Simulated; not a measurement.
# HfCo: an energy map of one atom, part 2 of 2

Aim: for HfCo, map the energy of atom 1 (Hf) over a plane.

DFT PBEsol, scalar-relativistic, plane waves, PAW. Earlier steps stand in the parts before.

## (7) At p = -0.150, q = 0.000

input.yaml

```yaml
crystal:
  lattice:
    - [3.164, 0.0, 0.0]
    - [0.0, 3.164, 0.0]
    - [0.0, 0.0, 3.164]
  atoms:
    - { symbol: Hf, position: [0.4525916561, 0.5, 0.5] }
    - { symbol: Co, position: [0.0, 0.0, 0.0] }
basis:
  ecutwfc: 420
kpoints:
  mp_grid: { grid: [16, 16, 16] }
hamiltonian:
  xc: pbesol
scf:
  occupations: { method: gaussian, width: 0.15 }
output:
  forces: true
  stress: true
  eigenvalues: true
  write_density: true
  write_potential: true
  elf: true
  volumetric_format: npy
```

Command:

```sh
> dft run input.yaml --threads 1 --pin off --max-ram 2560MiB --backend cpu --events-out ev --progress --plain --runs-dir out
```

Log:

```text
Warning: RAYON_NUM_THREADS=1 ignored (pool sized by the plan → 1); use --threads N
Engine: dft, aarch64-unknown-linux-gnu
Pseudopotentials: kind: paw
Pseudopotential: Hf, paw, valence charge 26, recommended cutoff 420 eV (normal), Hf.paw
Pseudopotential: Co, paw, valence charge 17, recommended cutoff 420 eV (normal), Co.paw
Functional definition: PBEsol
  exchange = pbesol_x
  correlation = pbesol_c
Crystal: 2 atoms, lattice volume = 31.674 Å³
Basis set: ecut = 420 eV, 619 PW (Γ), exchange–correlation on 48×48×48 points (8 copies of the dense FFT grid, shifted against one another)
Bands: 26, of which v1, the nominal top of the filled ones, is band 22 counted from 1 (21 counted from 0)
Symmetry: 8 space group operations
Space group: P4mm (ITA 99), of the structure as read, at distance tolerance 3.2e-5 Å
k-points: 405 of 4096 (time reversal used)
Non-local potential: Hf, projectors of the file, l = 0: 3, l = 1: 2, l = 2: 2, l = 3: 3
Non-local potential: Co, projectors of the file, l = 0: 3, l = 1: 2, l = 2: 3, l = 3: 1
PAW form: soft (Blöchl's): semilocal exchange-correlation on the pseudo side does not see the compensation charge
PAW frozen core: Hf, regenerated for the run's functional, and the local potential with it (the file was generated under x = pbe(κ = 0.804, μ = 0.2195149727645171), c = pbe(β = 0.06672455060314922))
PAW frozen core: Co, regenerated for the run's functional, and the local potential with it (the file was generated under x = pbe(κ = 0.804, μ = 0.2195149727645171), c = pbe(β = 0.06672455060314922))
PAW one-centre angular grid: Hf, 590 points (default); XC on 64 Gauss nodes
PAW one-centre angular grid: Co, 590 points (default); XC on 64 Gauss nodes
Initial density: superposition of atomic densities (neutral atoms: chi_scale 0, normalization atom), corrected by the library's trained network
Initial wavefunctions: pseudopotential atomic-orbital guess
Functional: x = pbesol(κ = 0.804, μ = 0.12345679012345678), c = pbesol(β = 0.046)
SCF iter   1: F=—  HF=-20691.713841 eV  |F-HF|=—  |Δ(HF+E_count)|=         —  Δρ=2.46e-2  dr2=1.40e-1  ethr=1.77e-3  ⟨swp⟩=4.1  Hψ=35795  notcnv=0
preconditioner: auto → Kerker (q_TF=auto, 2.871 Å⁻¹)  [metal: Δε(μ)=0.001 eV  Ē_g=13.928 eV  σ=0.150 eV  W_gap=0.00  n_scr=18 (ndim 8)  ℏωp=37.9 eV  f_vac=0.000  D(μ)=2.30/eV (n_scr^D=26)]
SCF iter   2: F=—  HF=-20691.706613 eV  |F-HF|=—  |Δ(HF+E_count)|=   7.23e-3  Δρ=9.65e-3  dr2=2.44e-2  ethr=3.26e-4  ⟨swp⟩=1.1  Hψ=13817  notcnv=0
SCF iter   3: F=—  HF=-20691.705338 eV  |F-HF|=—  |Δ(HF+E_count)|=   1.27e-3  Δρ=1.66e-3  dr2=9.52e-4  ethr=5.67e-5  ⟨swp⟩=1.0  Hψ=10496  notcnv=0
SCF iter   4: F=—  HF=-20691.705265 eV  |F-HF|=—  |Δ(HF+E_count)|=   7.38e-5  Δρ=5.59e-4  dr2=1.59e-4  ethr=2.21e-6  ⟨swp⟩=2.0  Hψ=13448  notcnv=0
SCF iter   5: F=—  HF=-20691.705220 eV  |F-HF|=—  |Δ(HF+E_count)|=   4.44e-5  Δρ=2.44e-4  dr2=1.55e-5  ethr=3.69e-7  ⟨swp⟩=2.1  Hψ=16393  notcnv=0
SCF iter   6: F=—  HF=-20691.705200 eV  |F-HF|=—  |Δ(HF+E_count)|=   1.99e-5  Δρ=8.48e-5  dr2=1.54e-6  ethr=3.60e-8  ⟨swp⟩=2.1  Hψ=18619  notcnv=0
SCF iter   7: F=—  HF=-20691.705200 eV  |F-HF|=—  |Δ(HF+E_count)|=   1.98e-7  Δρ=3.36e-5  dr2=2.08e-7  ethr=3.59e-9  ⟨swp⟩=2.0  Hψ=19172  notcnv=0
SCF iter   8: F=-20691.705200 eV  HF=-20691.705200 eV  |F-HF|=9.70e-9  |Δ(HF+E_count)|=   2.81e-8  Δρ=1.12e-5  dr2=8.18e-9  ethr=2.33e-10  ⟨swp⟩=9.4  Hψ=72565  notcnv=0
SCF 1 converged in 8 iterations: F = -20691.705200 eV  dr2 = 8.18e-9
SCF converged after 8 iterations
Free energy (F): -20691.705200 eV
Harris-Foulkes:  -20691.705200 eV  (|F-HF|=9.70e-9)
Internal energy: -20691.681655 eV  (E = F + TS)
E sigma→0 (E₀):  -20691.693428 eV
Entropy (-TS):   -0.023546 eV (-11.773 meV/atom)
Fermi energy:    20.384723 eV
--- Per-component energies (eV) ---
  E_band       = -162.226927
  E_kinetic    = 881.466940
  E_local      = -7703.182533  (includes V_loc(G=0)·N_el)
  E_nonlocal   = -781.638612
  E_hartree    = 3492.780374
  E_xc         = -456.079773
  E_vxc        = -471.212033  (∫ρ·V_xc dr)
  E_paw        = -8292.291451  (= ΣΔE_a)
  E_vpaw       = 926.780373  (= ΣTr[D̂ρ^β])
  E_aug_tail   = 0.000051  (compensation charges beyond the density's cutoff)
  E_ewald      = -7834.176161
  E_core_change = 1.439511  (= ΣΔE_core)
  E_smearing   = -0.023546  (= −TS)
  E_closure    = 0.000000  (closes the sum)
  Σ components = -20691.705200   (vs F -20691.705200, Δ=0.00e0)
--- Forces (eV/Å), atoms counted from 1 ---
  atom   1  Hf     0.52822847     0.00000000     0.00000000
  atom   2  Co    -0.52822707    -0.00000000     0.00000000
  max |Σ_I F_I| component: 1.40e-6 eV/Å
--- Stress (GPa, compression-positive) ---
       -7.573673       0.000000       0.000000
        0.000000      -7.201971       0.000000
        0.000000       0.000000      -7.201971
  P = ⅓ Tr σ = -7.3259 GPa (-73.259 kbar)
--- Band table (eV; the first three rows and the last of 405) ---
  k-point 0: bands = ["-74.0427", "-41.5054", "-37.4765", "-37.4765", "-37.4688", "-9.9998", "-9.9916", "-9.9916", "8.5529", "8.5534", "8.5534", "8.5635", "8.5663", "8.5663", "8.5826", "12.2465", "16.6731", "16.7586", "19.0489", "19.1105", "19.1105", "21.3775", "21.5665", "25.5877", "25.5877", "25.6787"]
  k-point 1: bands = ["-74.0427", "-41.5047", "-37.4768", "-37.4764", "-37.4688", "-10.0101", "-9.9983", "-9.9902", "8.5525", "8.5535", "8.5538", "8.5639", "8.5644", "8.5669", "8.5822", "12.3299", "16.7169", "16.7960", "19.0442", "19.1067", "19.1216", "21.3462", "21.5700", "25.2936", "25.3300", "25.5797"]
  k-point 2: bands = ["-74.0426", "-41.5026", "-37.4777", "-37.4763", "-37.4687", "-10.0626", "-9.9944", "-9.9864", "8.5502", "8.5549", "8.5549", "8.5590", "8.5657", "8.5689", "8.5809", "12.5749", "16.8385", "16.9062", "19.0328", "19.0966", "19.1524", "21.2332", "21.5860", "24.6350", "24.6678", "25.5449"]
  k-point 404: bands = ["-74.0410", "-41.4420", "-37.4861", "-37.4861", "-37.4786", "-10.3500", "-10.3425", "-10.3425", "8.5452", "8.5476", "8.5476", "8.5481", "8.5840", "8.5846", "8.5846", "17.9557", "17.9557", "17.9760", "18.4496", "18.4907", "18.4907", "19.8235", "19.8341", "25.1295", "27.1326", "27.1440"]
```

Wall time 51 s (1 thread of Arm Neoverse V1, shared host); peak memory 0.56 GiB.

Density in a lattice plane of the grid's cell (edges 3.16 and 3.16 Å, at 0.000 of the third edge), which holds Co.

Values in e/Å³, 12 rows by 12 columns:
```
30.48 17.21  4.60  0.84  0.35  0.24  0.20  0.22  0.33  0.82  4.59 17.22
 7.06  4.60  1.74  0.54  0.30  0.23  0.20  0.21  0.28  0.51  1.71  4.58
 1.01  0.84  0.55  0.35  0.26  0.21  0.19  0.20  0.23  0.31  0.50  0.82
 0.37  0.35  0.31  0.27  0.23  0.20  0.19  0.19  0.20  0.23  0.27  0.33
 0.24  0.24  0.24  0.23  0.21  0.19  0.18  0.17  0.18  0.19  0.21  0.22
 0.19  0.21  0.22  0.22  0.20  0.19  0.18  0.17  0.17  0.18  0.19  0.19
 0.24  0.24  0.24  0.23  0.21  0.19  0.18  0.17  0.18  0.19  0.21  0.22
 0.37  0.35  0.31  0.27  0.23  0.20  0.19  0.19  0.20  0.23  0.27  0.33
 1.01  0.84  0.55  0.35  0.26  0.21  0.19  0.20  0.23  0.31  0.50  0.82
 7.06  4.60  1.74  0.54  0.30  0.23  0.20  0.21  0.28  0.51  1.71  4.58
30.48 17.21  4.60  0.84  0.35  0.24  0.20  0.22  0.33  0.82  4.59 17.22
56.91 30.48  7.06  1.01  0.38  0.24  0.18  0.23  0.36  1.00  7.07 30.51
```
Columns run along the first of these edges and rows up along the second, over one cell in 12 and 12 even steps from the bottom left corner. Atoms in the plane (fractional): Co at (0.00, 0.00).

ELF in the same plane.

Values, 12 rows by 12 columns:
```
0.91 0.79 0.42 0.17 0.20 0.37 0.45 0.35 0.19 0.17 0.43 0.80
0.53 0.43 0.26 0.19 0.29 0.42 0.46 0.40 0.26 0.17 0.26 0.43
0.16 0.17 0.20 0.28 0.40 0.44 0.43 0.41 0.34 0.22 0.17 0.16
0.17 0.21 0.31 0.41 0.41 0.37 0.33 0.35 0.37 0.34 0.25 0.18
0.34 0.38 0.44 0.44 0.36 0.28 0.24 0.28 0.35 0.40 0.39 0.35
0.45 0.47 0.48 0.44 0.33 0.23 0.20 0.24 0.33 0.42 0.45 0.44
0.34 0.38 0.44 0.44 0.36 0.28 0.24 0.28 0.35 0.40 0.39 0.35
0.17 0.21 0.31 0.41 0.41 0.37 0.33 0.35 0.37 0.34 0.25 0.18
0.16 0.17 0.20 0.28 0.40 0.44 0.43 0.41 0.34 0.22 0.17 0.16
0.53 0.43 0.26 0.19 0.29 0.42 0.46 0.40 0.26 0.17 0.26 0.43
0.91 0.79 0.42 0.17 0.20 0.37 0.45 0.35 0.19 0.17 0.43 0.80
0.98 0.91 0.53 0.16 0.17 0.34 0.44 0.33 0.16 0.17 0.53 0.91
```
Columns run along the first of these edges and rows up along the second, over one cell in 12 and 12 even steps from the bottom left corner. Atoms in the plane (fractional): Co at (0.00, 0.00).

Both are smooth fields of the valence electrons: close to the nuclei they are not physical.


## (8) At p = -0.150, q = -0.150

input.yaml: that of step 7 with these lines changed.

```diff
@@ -6,3 +6,3 @@
   atoms:
-    - { symbol: Hf, position: [0.4525916561, 0.5, 0.5] }
+    - { symbol: Hf, position: [0.4525916561, 0.4525916561, 0.5] }
     - { symbol: Co, position: [0.0, 0.0, 0.0] }
@@ -20,5 +20 @@
   eigenvalues: true
-  write_density: true
-  write_potential: true
-  elf: true
-  volumetric_format: npy
```

Command:

```sh
> dft run input.yaml --threads 1 --pin off --max-ram 2560MiB --backend cpu --events-out ev --progress --plain --runs-dir out
```

Log:

```text
Warning: RAYON_NUM_THREADS=1 ignored (pool sized by the plan → 1); use --threads N
[... 7 set-up lines as earlier in the session ...]
Crystal: 2 atoms, lattice volume = 31.674 Å³
Basis set: ecut = 420 eV, 619 PW (Γ), exchange–correlation on 48×48×48 points (8 copies of the dense FFT grid, shifted against one another)
Bands: 26, of which v1, the nominal top of the filled ones, is band 22 counted from 1 (21 counted from 0)
[... 2 set-up lines as earlier in the session ...]
k-points: 657 of 4096 (time reversal used)
[... 10 set-up lines as earlier in the session ...]
SCF iter   1: F=—  HF=-20691.673217 eV  |F-HF|=—  |Δ(HF+E_count)|=         —  Δρ=2.37e-2  dr2=1.28e-1  ethr=1.77e-3  ⟨swp⟩=4.1  Hψ=58206  notcnv=0
preconditioner: auto → Kerker (q_TF=auto, 2.871 Å⁻¹)  [metal: Δε(μ)=0.000 eV  Ē_g=13.935 eV  σ=0.150 eV  W_gap=0.00  n_scr=18 (ndim 8)  ℏωp=37.9 eV  f_vac=0.000  D(μ)=2.22/eV (n_scr^D=26)]
SCF iter   2: F=—  HF=-20691.666327 eV  |F-HF|=—  |Δ(HF+E_count)|=   6.89e-3  Δρ=9.24e-3  dr2=2.17e-2  ethr=2.98e-4  ⟨swp⟩=1.1  Hψ=22427  notcnv=0
SCF iter   3: F=—  HF=-20691.665186 eV  |F-HF|=—  |Δ(HF+E_count)|=   1.14e-3  Δρ=1.54e-3  dr2=7.63e-4  ethr=5.04e-5  ⟨swp⟩=1.0  Hψ=17043  notcnv=0  defer=1
SCF iter   4: F=—  HF=-20691.665123 eV  |F-HF|=—  |Δ(HF+E_count)|=   6.22e-5  Δρ=5.43e-4  dr2=1.39e-4  ethr=1.78e-6  ⟨swp⟩=2.0  Hψ=21912  notcnv=0  defer=1
SCF iter   5: F=—  HF=-20691.665088 eV  |F-HF|=—  |Δ(HF+E_count)|=   3.50e-5  Δρ=2.31e-4  dr2=1.36e-5  ethr=3.24e-7  ⟨swp⟩=2.4  Hψ=30155  notcnv=0  defer=1
SCF iter   6: F=—  HF=-20691.665066 eV  |F-HF|=—  |Δ(HF+E_count)|=   2.22e-5  Δρ=7.45e-5  dr2=1.16e-6  ethr=3.15e-8  ⟨swp⟩=2.1  Hψ=30117  notcnv=0  defer=1
SCF iter   7: F=—  HF=-20691.665067 eV  |F-HF|=—  |Δ(HF+E_count)|=   2.25e-7  Δρ=2.76e-5  dr2=1.68e-7  ethr=2.69e-9  ⟨swp⟩=2.0  Hψ=31195  notcnv=0  defer=1
SCF iter   8: F=-20691.665067 eV  HF=-20691.665067 eV  |F-HF|=6.94e-9  |Δ(HF+E_count)|=   1.71e-8  Δρ=9.61e-6  dr2=6.06e-9  ethr=2.33e-10  ⟨swp⟩=5.4  Hψ=65894  notcnv=0
SCF 1 converged in 8 iterations: F = -20691.665067 eV  dr2 = 6.06e-9
SCF converged after 8 iterations
Free energy (F): -20691.665067 eV
Harris-Foulkes:  -20691.665067 eV  (|F-HF|=6.94e-9)
Internal energy: -20691.642107 eV  (E = F + TS)
E sigma→0 (E₀):  -20691.653587 eV
Entropy (-TS):   -0.022960 eV (-11.480 meV/atom)
Fermi energy:    20.385246 eV
--- Per-component energies (eV) ---
  E_band       = -162.267687
  E_kinetic    = 881.982110
  E_local      = -7722.844735  (includes V_loc(G=0)·N_el)
  E_nonlocal   = -781.478488
  E_hartree    = 3502.583478
  E_xc         = -456.211931
  E_vxc        = -471.384094  (∫ρ·V_xc dr)
  E_paw        = -8292.529734  (= ΣΔE_a)
  E_vpaw       = 926.292500  (= ΣTr[D̂ρ^β])
  E_aug_tail   = 0.000064  (compensation charges beyond the density's cutoff)
  E_ewald      = -7824.582380
  E_core_change = 1.439511  (= ΣΔE_core)
  E_smearing   = -0.022960  (= −TS)
  E_closure    = -0.000000  (closes the sum)
  Σ components = -20691.665067   (vs F -20691.665067, Δ=0.00e0)
--- Forces (eV/Å), atoms counted from 1 ---
  atom   1  Hf     0.53011559     0.53011559     0.00000000
  atom   2  Co    -0.53011778    -0.53011778     0.00000000
  max |Σ_I F_I| component: 2.18e-6 eV/Å
--- Stress (GPa, compression-positive) ---
       -6.352553       0.892065       0.000000
        0.892065      -6.352553       0.000000
        0.000000       0.000000      -6.075175
  P = ⅓ Tr σ = -6.2601 GPa (-62.601 kbar)
--- Band table (eV; the first three rows and the last of 657) ---
  k-point 0: bands = ["-74.0450", "-41.5002", "-37.4844", "-37.4837", "-37.4651", "-9.9980", "-9.9932", "-9.9872", "8.5591", "8.5595", "8.5601", "8.5710", "8.5713", "8.5738", "8.5889", "12.2552", "16.6688", "16.7552", "19.0070", "19.1196", "19.1227", "21.3293", "21.5168", "25.5384", "25.5465", "25.6900"]
  k-point 1: bands = ["-74.0450", "-41.4994", "-37.4845", "-37.4839", "-37.4651", "-10.0057", "-9.9966", "-9.9917", "8.5593", "8.5596", "8.5600", "8.5714", "8.5719", "8.5720", "8.5885", "12.3386", "16.7151", "16.7882", "19.0023", "19.1153", "19.1325", "21.2851", "21.5331", "25.2737", "25.3653", "25.5375"]
  k-point 2: bands = ["-74.0449", "-41.4974", "-37.4852", "-37.4841", "-37.4650", "-10.0582", "-9.9928", "-9.9877", "8.5571", "8.5606", "8.5609", "8.5663", "8.5738", "8.5740", "8.5874", "12.5838", "16.8437", "16.8858", "18.9911", "19.1029", "19.1594", "21.1572", "21.5654", "24.6857", "24.7037", "25.5120"]
  k-point 656: bands = ["-74.0432", "-41.4365", "-37.4947", "-37.4934", "-37.4748", "-10.3493", "-10.3437", "-10.3385", "8.5522", "8.5527", "8.5548", "8.5555", "8.5907", "8.5914", "8.5915", "17.9433", "17.9539", "17.9705", "18.4383", "18.5213", "18.5236", "19.8131", "19.8257", "25.0898", "27.1258", "27.1358"]
```

Wall time 63 s (1 thread of Arm Neoverse V1, shared host); peak memory 0.73 GiB.

## (9) All points together

Energy above the undisturbed cell in eV/cell; points alike by symmetry are filled in, and a dash was not computed:

```csv
p \ q,-0.300,-0.150,0.000,0.150,0.300
-0.300,0.342,0.199,0.155,0.199,0.342
-0.150,0.199,0.080,0.040,0.080,0.199
0.000,0.155,0.040,0.000,0.040,0.155
0.150,0.199,0.080,0.040,0.080,0.199
0.300,0.342,0.199,0.155,0.199,0.342
```

Pressure in GPa:

```
 p \ q  -0.300  -0.150  0.000  0.150  0.300
-0.300    -0.3    -3.4   -4.4   -3.4   -0.3
-0.150    -3.4    -6.3   -7.3   -6.3   -3.4
 0.000    -4.4    -7.3   -8.4   -7.3   -4.4
 0.150    -3.4    -6.3   -7.3   -6.3   -3.4
 0.300    -0.3    -3.4   -4.4   -3.4   -0.3
```

## (10) Outcome

This closing draws on all 2 parts.

```
                         quantity                                       value
                    highest point  0.342 eV/cell at (p, q) = (-0.300, -0.300)
lowest point away from the origin            0.040 eV/cell at (-0.150, 0.000)
```

In words: The undisturbed cell is the lowest computed point. Read as harmonic, the points at ±0.150 Å give force constants of 3.56 eV/Å² along p and 3.56 eV/Å² along q, so the site is nearly isotropic in this plane. Spin-orbit coupling is left out for Hf. The final runs have no spin polarisation, so a magnetic state may lie lower.
